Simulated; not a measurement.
The system is RuRh.

```
Rh Ru
1.0
     2.70942    0.00000    0.00000
    -1.35471    2.34642    0.00000
     0.00000    0.00000    4.29837
Rh Ru
1 1
Direct
  0.66667 0.33333 0.00000
  0.00000 0.00000 0.50000
```

The cell comes from a database or a generator and needn't be the stable form of this composition.

- Program: an electronic-structure code
- Task: relaxation of cell and atoms
- Functional: HSE06
- Potentials or basis: built-in PAW
- Cutoff: 420 eV (not typed: the program's choice for these potentials)
- k mesh: 6 × 6 × 3
- Occupations: fermi-dirac, width 0.05 eV
- Spin: no spin polarisation

At the start: volume 13.66 Å³/atom.

How do energy, volume and symmetry change on relaxing?

It ends after 5 steps and the volume is 13.34 Å³/atom (-2.4 %); space group P-6m2 (No. 187, to 0.05 Å).

Step by step:
```tsv
step	energy change (eV)	largest force (eV/Å)	volume (Å³)
1	0.0000	0.0000	27.33
2	-0.0165	0.0000	26.76
3	-0.0168	0.0000	26.68
4	-0.0168	0.0000	26.68
5	-0.0165	0.0000	26.68
```

Final structure:
```
Rh Ru
1.0
     2.69412    0.00000    0.00000
    -1.34706    2.33318    0.00000
     0.00000    0.00000    4.24499
Rh Ru
1 1
Direct
  0.66667 0.33333 0.00000
  0.00000 0.00000 0.50000
```

Caveat: the k mesh is coarse (spacing up to 0.49 Å⁻¹), so the values aren't converged, least of all with exact exchange; the plane-wave basis is chosen anew once the cell has moved, so the energies of steps on either side of that aren't comparable; the PAW data sets come from PBE, with cores solved anew for the run's functional, which leaves a small shift of forces and pressure.

Run time: the HSE06 cell relaxation behind this (2 atoms in its input) took 57 s of wall time on one NVIDIA H100 GPU, with 2 threads of AMD EPYC 7R13 (Zen 3). The host was shared with other jobs. The program was a development build.
